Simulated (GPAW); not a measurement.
# CaGaSnH (P1) in GPAW: single point with PBE

Aim: the single point of CaGaSnH with PBE.

All numbers are computed with GPAW 26.7.0; they aren't measurements. Logs are shortened: lines on timing, memory, paths and dates and some standing lists are left out, and cuts for length are marked. The log counts tension as positive stress, the text compression.

### 1 The cell of the first run

The typed cell holds 4 atoms: a = 4.385 Å, b = 4.385 Å, c = 4.968 Å, α = 90.00°, β = 90.00°, γ = 120.00°.

### 2 Single point, PBE (atoms moved at random, drawn with an rms of 0.05 Å)

run.py

```python
from ase.dft.bandgap import bandgap
from ase.io import read, write
from ase.units import GPa
from gpaw import GPAW, PW

atoms = read('POSCAR')

calc = GPAW(mode=PW(600),
            xc='PBE',
            kpts={'size': (7, 7, 6), 'gamma': True},
            occupations={'name': 'fermi-dirac', 'width': 0.05},
            nbands=26,
            convergence={'density': 1e-05, 'energy': 1e-05},
            maxiter=150,
            txt='gpaw.txt')
atoms.calc = calc
energy = atoms.get_potential_energy()
forces = atoms.get_forces()
stress = atoms.get_stress()
calc.write('gs.gpw')
write('result.traj', atoms)
print(f'Energy: {energy:.6f} eV')
print('Forces (eV/A):')
print(forces.round(4))
print('Stress (GPa):', (stress / GPa).round(3))
print('Fermi level:', round(calc.get_fermi_level(), 4), 'eV')
print(f'Gap: {bandgap(calc)[0]:.4f} eV, direct: {bandgap(calc, direct=True)[0]:.4f} eV')
```

POSCAR

```
CaGaSnH
1.0
    4.3852000000      0.0000000000      0.0000000000
   -2.1926000000      3.7976946007      0.0000000000
    0.0000000000      0.0000000000      4.9679000000
Sn Ga Ca H
1 1 1 1
Direct
    0.6681750000      0.3362360000      0.4306940000
   -0.0058940000     -0.0032350000      0.6199140000
    0.3190260000      0.6510960000     -0.0016550000
   -0.0042140000     -0.0038020000      0.9670170000
```

Potentials or basis: GPAW PAW data sets (gpaw-data 1.2.1), pw.

Launch:

```sh
> OMP_NUM_THREADS=1 python run.py
```

gpaw.txt:

```text
__  _  _
 | _ |_)|_||  |
 |__||  | ||/\| - 26.7.0

Input parameters:
  mode=PW(ecut=600.0),
  convergence={'density': 1e-05, 'energy': 1e-05},
  kpts=MonkhorstPack(size=(7, 7, 6), gamma=True),
  maxiter=150,
  nbands=26,
  occupations=Occupations(name='fermi-dirac', width=0.05),
  xc=XC(name='PBE')

Diagonalizing LCAO Hamiltonian
Converting LCAO to pw mode

       H

       Ga
             Sn

         Ca

Atoms  # Å, Bohr magnetons
|   | symbol |         x |         y |         z |    initial magnetic moments |
|---|--------|-----------|-----------|-----------|-----------------------------|
| 0 |     Sn |  2.192850 |  1.276922 |  2.139645 | ( 0.0000,  0.0000,  0.0000) |
| 1 |     Ga | -0.018753 | -0.012286 |  3.079671 | ( 0.0000,  0.0000,  0.0000) |
| 2 |     Ca | -0.028600 |  2.472664 | -0.008222 | ( 0.0000,  0.0000,  0.0000) |
| 3 |      H | -0.010143 | -0.014439 |  4.804044 | ( 0.0000,  0.0000,  0.0000) |

Unit cell  # Å
| periodic |         x |        y |        z |  lengths |     angles |
|----------|-----------|----------|----------|----------|------------|
|      yes |  4.385200 | 0.000000 | 0.000000 | 4.385200 |  90.000000 |
|      yes | -2.192600 | 3.797695 | 0.000000 | 4.385200 |  90.000000 |
|      yes |  0.000000 | 0.000000 | 4.967900 | 4.967900 | 120.000000 |

Number of symmetries: 1
Symmetry operations  # r_c * U_cc + t_c -> r_c
|   | kind |            matrix            |
|---|------|------------------------------|
| 0 |  E   |  1, 0, 0,  0, 1, 0,  0, 0, 1 |

BZ-sampling:
  Number of BZ points: 294
  Number of IBZ points: 148

  Monkhorst-Pack size: [7, 7, 6]
  Monkhorst-Pack shift: [0.0, 0.0, 0.08333333333333333]

K-points  # in reciprocal-cell coordinates
|     |                                coordinates |     weight |
|-----|--------------------------------------------|------------|
|   0 | (  0.00000000,   0.00000000,   0.00000000) | 0.00340136 |
|   1 | (  0.00000000,   0.00000000,   0.16666667) | 0.00680272 |
|   2 | (  0.00000000,   0.00000000,   0.33333333) | 0.00680272 |
|   3 | (  0.00000000,   0.00000000,   0.50000000) | 0.00340136 |
|   4 | (  0.00000000,   0.14285714,  -0.33333333) | 0.00680272 |
|   5 | (  0.00000000,   0.14285714,  -0.16666667) | 0.00680272 |
|   6 | (  0.00000000,   0.14285714,   0.00000000) | 0.00680272 |
|   7 | (  0.00000000,   0.14285714,   0.16666667) | 0.00680272 |
|   8 | (  0.00000000,   0.14285714,   0.33333333) | 0.00680272 |
|   9 | (  0.00000000,   0.14285714,   0.50000000) | 0.00680272 |
| ... |                                            |            |
| 147 | (  0.42857143,   0.42857143,   0.50000000) | 0.00680272 |

Plane wave coefficients: 2780
Cutoff: 600.0 eV

Spin-components: 1 (collinear spins)
Bands:           26
Projectors:      19
Spin-degeneracy: 2
Datatype:        complex128

Parallelization:
  kpt:    1
  domain: 1
  band:   1

Density:
  Valence electrons: 28.0
  Components: 1
  Grid points: [25 25 30]
  Charge: 0.0  # |e|

Potential:
  Grid points: [25 25 30]

species:
  Sn:
    name:    Tin
    Z:       50.0
    valence: 14
    core:    36
    charge:  0.0  # [|e|]
    compensation charges:
      type: gauss
      rc: 0.38  # [Å]
      lmax: 2
    cutoffs:
      filter: 2.23  # [Å]
      core: 2.35  # [Å]
    projectors
    | kind |    occ | energy [eV] | rcut [Å] |
    |------|--------|-------------|----------|
    |   5s |  2.000 |     -10.538 |    1.201 |
    |   5p |  2.000 |      -3.696 |    1.270 |
    |   4d | 10.000 |     -25.845 |    1.185 |
    |    s |        |      16.674 |    1.201 |
    |    p |        |      23.515 |    1.270 |
    |    d |        |       1.367 |    1.185 |

    Using partial waves for Sn as LCAO basis

  Ga:
    name:    Gallium
    Z:       31.0
    valence: 3
    core:    28
    charge:  0.0  # [|e|]
    compensation charges:
      type: gauss
      rc: 0.37  # [Å]
      lmax: 2
    cutoffs:
      filter: 2.06  # [Å]
      core: 4.17  # [Å]
    projectors
    | kind |    occ | energy [eV] | rcut [Å] |
    |------|--------|-------------|----------|
    |   4s |  2.000 |      -8.945 |    1.164 |
    |   4p |  1.000 |      -2.580 |    1.164 |
    |    s |        |      18.266 |    1.164 |
    |    p |        |      24.631 |    1.164 |
    |    d |        |       0.000 |    1.164 |

    Using partial waves for Ga as LCAO basis

  Ca:
    name:    Calcium
    Z:       20.0
    valence: 10
    core:    10
    charge:  0.0  # [|e|]
    compensation charges:
      type: gauss
      rc: 0.37  # [Å]
      lmax: 2
    cutoffs:
      filter: 2.10  # [Å]
      core: 1.17  # [Å]
    projectors
    | kind |    occ | energy [eV] | rcut [Å] |
    |------|--------|-------------|----------|
    |   3s |  2.000 |     -47.086 |    1.175 |
    |   4s |  2.000 |      -3.766 |    1.175 |
    |   3p |  6.000 |     -28.008 |    1.154 |
    |    p |        |      -0.797 |    1.154 |
    |    d |        |       0.000 |    0.937 |

    Using partial waves for Ca as LCAO basis

  H:
    name:    Hydrogen
    Z:       1.0
    valence: 1
    core:    0
    charge:  0.0  # [|e|]
    compensation charges:
      type: gauss
      rc: 0.15  # [Å]
      lmax: 2
    cutoffs:
      filter: 0.85  # [Å]
      core: 0.53  # [Å]
    projectors
    | kind |    occ | energy [eV] | rcut [Å] |
    |------|--------|-------------|----------|
    |   1s |  1.000 |      -6.494 |    0.476 |
    |    s |        |      20.717 |    0.476 |
    |    p |        |       0.000 |    0.476 |

    Using partial waves for H as LCAO basis

Reference energy: -239418.724230  # eV

eigensolver:
  PPCG
  Converge bands: occupied
  niter=2

density mixing:
  MSR1-Mixer
  Pratt-step length: 0.05
  Maximum mixing coefficient: 0.75
  Old densities: 10
  SVD Regularization: 0.005
  Good broyden scale: 1.0
  Trust region scale: 1.0
  Backstep threshold: 4.0
  History deletion threshold: 6.0
  Fourier metric: weight=20.0, sigma=0.015

occupation numbers:
  Fermi-Dirac:
    width: 0.0500  # eV

poisson solver:
  ecut: 4800.0  # eV

xc functional:
  name: PBE with 2 nearest neighbor stencil

convergence criteria:
- Maximum integral of absolute [dens]ity change: 1e-05 electrons / valence electron
- Maximum [total energy] change in last 3 cyles: 1e-05 eV / valence electron
- Maximum integral of absolute [eigenst]ate change: 4e-08 eV^2 / valence electron
maximum number of iterations: 150

SCF iterations
|iter     | |      energy | eigst |  dens |
|---------|-|-------------|-------|-------|
|iter:   1| |  -13.941301 | +0.11 |       |
|iter:   2| |  -13.991300 | -1.35 | -1.25 |
|iter:   3| |  -13.900178 | -2.39 | -1.29 |
|iter:   4| |  -13.843091 | -3.13 | -1.55 |
|iter:   5| |  -13.810234 | -3.18 | -1.83 |
|iter:   6| |  -13.809828 | -4.41 | -2.50 |
|iter:   7| |  -13.809818 | -5.22 | -2.89 |
|iter:   8| |  -13.809819c| -6.17 | -3.29 |
|iter:   9| |  -13.809819c| -7.59c| -4.16 |
|iter:  10| |  -13.809819c| -7.79c| -4.67 |
|iter:  11| |  -13.809819c| -8.41c| -5.37c|

Converged in 11 steps
Energy contributions relative to reference atoms: (reference = -239418.724230)

Energy contributions:
  Kinetic:          18.791400
  Coulomb:         -14.132820
  Zero:             -0.477983
  External:          0.000000
  Xc:              -17.989644
  Entropy:          -0.001545
  Spinorbit:         0.000000
  ----------------------------
  Free energy:     -13.810592
  Extrapolated:    -13.809819

dipole moment: (6.002896, 11.509400, 17.958666)  # |e|*Ang

Fermi level: 5.950
Eigenvalues  # (at kpt = [0.000, 0.000, 0.000])
| band index |      eig [eV] | occ [0-2] |
|------------|---------------|-----------|
|          0 |       -36.154 |     2.000 |
|        ... |               |           |
|          6 |       -15.394 |     2.000 |
|          7 |       -15.394 |     2.000 |
|          8 |       -15.387 |     2.000 |
|          9 |        -4.363 |     2.000 |
|         10 |         0.675 |     2.000 |
|         11 |         3.264 |     2.000 |
[... 8 lines left out ...]
|         20 |         9.286 |     0.000 |
|         21 |         9.380 |     0.000 |
|        ... |               |           |
|         25 |        14.131 |     0.000 |

No gap
No difference between direct/indirect transitions

Forces  # eV/Ang
|        x |        y |        z |
|----------|----------|----------|
| -0.12890 | -0.19091 |  0.43904 |  # Sn   0
|  0.09016 |  0.07606 | -0.54283 |  # Ga   1
|  0.03775 |  0.11017 | -0.08135 |  # Ca   2
|  0.00101 |  0.00471 |  0.18493 |  # H    3

Stress tensor  # eV/Ang^3
|         x |         y |         z |
|-----------|-----------|-----------|
|  0.001251 |  0.000769 | -0.000692 |
|  0.000769 | -0.001424 | -0.001464 |
| -0.000692 | -0.001464 | -0.001946 |

# Writing to gs.gpw (mode='')
```

stdout:

```text
Energy: -13.809819 eV
Forces (eV/A):
[[-0.1289 -0.1909  0.439 ]
 [ 0.0902  0.0761 -0.5428]
 [ 0.0377  0.1102 -0.0814]
 [ 0.001   0.0047  0.1849]]
Stress (GPa): [ 0.2   -0.228 -0.312 -0.235 -0.111  0.123]
Fermi level: 5.9498 eV
Gap: 0.0000 eV, direct: 0.0000 eV
```

Wall time 1.9 min (1 thread of Intel Xeon Platinum 8488C (Sapphire Rapids), shared host); peak memory 0.45 GiB.

Results:

```
Free energy            : -13.8106 eV
Pressure               : 0.1 GPa
Largest force          : 0.555 eV/Å
Band gap on the k mesh : none (metal or under the smearing width)
```

Forces in eV/Å, atoms in the order of the input:
```
Sn  -0.129 -0.191  0.439
Ga   0.090  0.076 -0.543
Ca   0.038  0.110 -0.081
H    0.001  0.005  0.185
```
